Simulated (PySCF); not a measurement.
# SF6: a look at the electrons

Aim: take SF6 and analyse its density (charges, bond critical points, surface potential), see where an electron leaves and enters and measure its response to a uniform field.

Program: PySCF 2.14.0. Level of theory: levels as typed in each script, gas phase, geometry from GFN2-xTB. These are calculated values, not measurements.

### 1 The starting structure

SMILES `FS(F)(F)(F)(F)F`, 7 atoms, charge 0, spin multiplicity 1.

Bond lengths: F1–S2 1.590 Å, S2–F3 1.590 Å, S2–F4 1.590 Å, S2–F5 1.590 Å, S2–F6 1.590 Å, S2–F7 1.590 Å. Angles: F1–S2–F3 90.0°, F1–S2–F4 90.0°, F1–S2–F5 90.0°, F1–S2–F6 180.0°, F1–S2–F7 90.0°, F3–S2–F4 90.0°, F3–S2–F5 90.0°, F3–S2–F6 90.0°, F3–S2–F7 180.0°, F4–S2–F5 180.0°, F4–S2–F6 90.0°, F4–S2–F7 90.0°, F5–S2–F6 90.0°, F5–S2–F7 90.0°, F6–S2–F7 90.0°.

As a file:

```
F    -1.06605   -0.56618    1.03535
S     0.00009    0.00003   -0.00004
F    -1.14229    0.14389   -1.09707
F     0.29684   -1.47914   -0.50314
F    -0.29701    1.47916    0.50309
F     1.06617    0.56624   -1.03539
F     1.14218   -0.14404    1.09723
```

### 2 Density, bond paths and surface potential (wB97X/def2-tzvp)

Input file input.py:

```python
import numpy as np
from pyscf import gto, scf, dft
from pyscf.scf import atom_ks, atom_hf
from scipy.linalg import block_diag

def solve(mol, dm0=None, hcore=None):
    mf = (dft.UKS if mol.spin else dft.RKS)(mol, xc='wb97x')
    mf.grids.level = 3
    mf = mf.density_fit(auxbasis='def2-universal-jkfit')
    mf.conv_tol, mf.max_cycle = 1e-8, 80
    if hcore is not None:
        mf.get_hcore = lambda *args: hcore
    mf.kernel(dm0)
    if not mf.converged:
        mf = mf.newton().run(mf.mo_coeff, mf.mo_occ, max_cycle=30)
    assert mf.converged, 'SCF not converged'
    return mf

mol = gto.M(atom='''
F     -1.06605    -0.56618     1.03535
S      0.00009     0.00003    -0.00004
F     -1.14229     0.14389    -1.09707
F      0.29684    -1.47914    -0.50314
F     -0.29701     1.47916     0.50309
F      1.06617     0.56624    -1.03539
F      1.14218    -0.14404     1.09723
''', basis='def2-tzvp', charge=0, spin=0, verbose=4)
mf = solve(mol)
mf.analyze()
# spherically averaged free atoms, for the promolecule
atm = atom_ks.get_atm_nrks(mol, xc='wb97x')
pro = block_diag(*[(atm[a[0]][2] * atm[a[0]][3]) @ atm[a[0]][2].T for a in mol._atom])
np.savez('result.npz', e=mf.e_tot, c=mf.mo_coeff, occ=mf.mo_occ, eps=mf.mo_energy, pro=pro, dip=mf.dip_moment(verbose=0), s2=mf.spin_square()[0])
```

Run with:

```sh
OMP_NUM_THREADS=1 python input.py
```

### 4 Removing and adding an electron (wB97X/def2-tzvp)

Input file input.py:

```python
import numpy as np
from pyscf import gto, scf, dft
from pyscf.scf import atom_ks, atom_hf
from scipy.linalg import block_diag

def solve(mol, dm0=None, hcore=None):
    mf = (dft.UKS if mol.spin else dft.RKS)(mol, xc='wb97x')
    mf.grids.level = 3
    mf = mf.density_fit(auxbasis='def2-universal-jkfit')
    mf.conv_tol, mf.max_cycle = 1e-8, 80
    if hcore is not None:
        mf.get_hcore = lambda *args: hcore
    mf.kernel(dm0)
    if not mf.converged:
        mf = mf.newton().run(mf.mo_coeff, mf.mo_occ, max_cycle=30)
    assert mf.converged, 'SCF not converged'
    return mf

mol = gto.M(atom='''
F     -1.06605    -0.56618     1.03535
S      0.00009     0.00003    -0.00004
F     -1.14229     0.14389    -1.09707
F      0.29684    -1.47914    -0.50314
F     -0.29701     1.47916     0.50309
F      1.06617     0.56624    -1.03539
F      1.14218    -0.14404     1.09723
''', basis='def2-tzvp', charge=0, spin=0, verbose=4)
mf = solve(mol)
out = dict(e0=mf.e_tot, dm0=mf.make_rdm1(), c=mf.mo_coeff, occ=mf.mo_occ, eps=mf.mo_energy)
for name, dq, spin in [('cation', 1, 1)]:
    ion = mol.copy().set(charge=mol.charge + dq, spin=spin).build()
    mi = solve(ion)
    if spin and dq > 0 and mol.nao < 130:
        c, _, stable, _ = mi.stability(return_status=True)
        if not stable:
            mi = solve(ion, mi.make_rdm1(c, mi.mo_occ))
    print(name, 'vertical energy change / eV', (mi.e_tot - mf.e_tot) * 27.211386)
    out.update({'e_' + name: mi.e_tot, 'dm_' + name: mi.make_rdm1(), 's2_' + name: mi.spin_square()[0], 'eps_' + name: mi.mo_energy, 'occ_' + name: mi.mo_occ})
# spherically averaged free atoms, for the promolecule
atm = atom_ks.get_atm_nrks(mol, xc='wb97x')
pro = block_diag(*[(atm[a[0]][2] * atm[a[0]][3]) @ atm[a[0]][2].T for a in mol._atom])
np.savez('result.npz', pro=pro, **out)
```

### 5 Response to an electric field (wB97X/def2-tzvp)

Edit input.py of step 4 so:

```diff
@@ -27,13 +27,10 @@
 ''', basis='def2-tzvp', charge=0, spin=0, verbose=4)
+field = np.array([0.004, 0.0, 0.0])  # atomic units
+mol.set_common_orig(mol.atom_charges() @ mol.atom_coords() / mol.atom_charges().sum())
 mf = solve(mol)
-out = dict(e0=mf.e_tot, dm0=mf.make_rdm1(), c=mf.mo_coeff, occ=mf.mo_occ, eps=mf.mo_energy)
-for name, dq, spin in [('cation', 1, 1)]:
-    ion = mol.copy().set(charge=mol.charge + dq, spin=spin).build()
-    mi = solve(ion)
-    if spin and dq > 0 and mol.nao < 130:
-        c, _, stable, _ = mi.stability(return_status=True)
-        if not stable:
-            mi = solve(ion, mi.make_rdm1(c, mi.mo_occ))
-    print(name, 'vertical energy change / eV', (mi.e_tot - mf.e_tot) * 27.211386)
-    out.update({'e_' + name: mi.e_tot, 'dm_' + name: mi.make_rdm1(), 's2_' + name: mi.spin_square()[0], 'eps_' + name: mi.mo_energy, 'occ_' + name: mi.mo_occ})
+out = dict(dm0=mf.make_rdm1(), d0=mf.dip_moment(unit='AU'), e0=mf.e_tot)
+for name, sign in (('p', 1), ('m', -1)):
+    h = mf.get_hcore() + sign * np.einsum('x,xij->ij', field, mol.intor('int1e_r'))
+    mi = solve(mol, mf.make_rdm1(), h)
+    out.update({'dm' + name: mi.make_rdm1(), 'd' + name: mi.dip_moment(unit='AU'), 'e' + name: mi.e_tot})
 # spherically averaged free atoms, for the promolecule
```

(Steps that only read results are left out.)

**Question.** What will these runs give? Wanted: dipole moment; HOMO, LUMO; polarisability along the field.

The runs gave:

```
                                        quantity            value
                 dipole moment (wB97X/def2-tzvp)           0.00 D
                    HOMO, LUMO (wB97X/def2-tzvp)  -14.98, 0.49 eV
polarisability along the field (wB97X/def2-tzvp)       26.8 bohr³
```

At wB97X/def2-tzvp: The highest Hirshfeld charge is on S2 (+0.62 e), the lowest on F1, F3, F4, F5, F6 and F7 (−0.10 e). The geometry was not optimised at these levels.

**Sources of the measured values.**

The fluorine K-edge absorption of SF₆ gas was measured by photoion yield, with the photon energy calibrated against the Kγ line of helium-like oxygen. The first resonance, a₁g, lies at 688.448 ± 0.06 eV [1]. Earlier measurements tabulated with it fall within about 0.6 eV on either side [1]. Further peaks follow at 692.082, 694.217 and 696.296 eV, each ± 0.06 eV [1], and a t₂g resonance at 699.446 eV [3]. The middle three are blends, so each maximum is better compared with a simulated band than with a single transition. The accompanying TDDFT spectrum was shifted to match the first resonance [3], and therefore does not test its absolute energy.

For F 1s ionisation, an earlier XPS value of 694.6 eV is quoted beside an edge energy about 2.4 eV higher from the calibrated work [1]. The XPS value is the closer to the usual figure of about 695 eV. If it holds, the 696.296 eV peak lies above the threshold.

Hard X-ray photoelectron spectra of the gas show states with two 1s holes and one electron promoted to an empty valence orbital. Relative to the neutral ground state, the fluorine peaks lie near 1478.5 and 1485.0 eV, and the sulphur peak near 5168.5 eV with a shoulder near 5171.0 eV, all ± 0.7 eV [4]. Relativity raises the sulphur energies appreciably, so a calculation must include it.

Potassium-ion energy loss in K + SF₆ collisions gives vertical electron affinities of −2.77 ± 0.14 and −6.33 ± 0.10 eV from fitted peaks [2]. The second is related to a dissociative attachment resonance near 5.4 eV that yields F⁻, a mismatch of 0.9 eV being considered acceptable [2].

A weak feature at lower energy loss gives 0.95 ± 0.11 eV, attributed to intact SF₆⁻ and found to agree with earlier adiabatic affinities [2]. Its reading as a vertical affinity is doubtful, because the S–F bonds lengthen markedly on attachment. An earlier adiabatic value of 0.32 ± 0.15 eV at 0 K, also quoted there [2], is far below the usual value of about 1.0 eV.

Sources

[1] "A new benchmark of soft X-ray transition energies of Ne, CO2, and SF6: paving a pathway towards ppm accuracy" (2022, doi:10.1140/epjd/s10053-022-00355-0)
[2] "SF6 Negative Ion Formation in Charge Transfer Experiments" (2024, doi:10.3390/molecules29174118)
[3] "A new benchmark of soft X-ray transition energies of Ne, CO$_2$, and SF$_6$: paving a pathway towards ppm accuracy" (2022, arXiv:2203.03725)
[4] "Cationic double K-hole pre-edge states of CS2 and SF6" (2017, doi:10.1038/s41598-017-13607-6)

Run times: 3 timed runs behind this (inputs of 7 atoms) took 26 s to 2.1 min of wall time each, on one thread of Intel Xeon Platinum 8259CL (Skylake/Cascade Lake). The hosts were shared, so the times are rough.
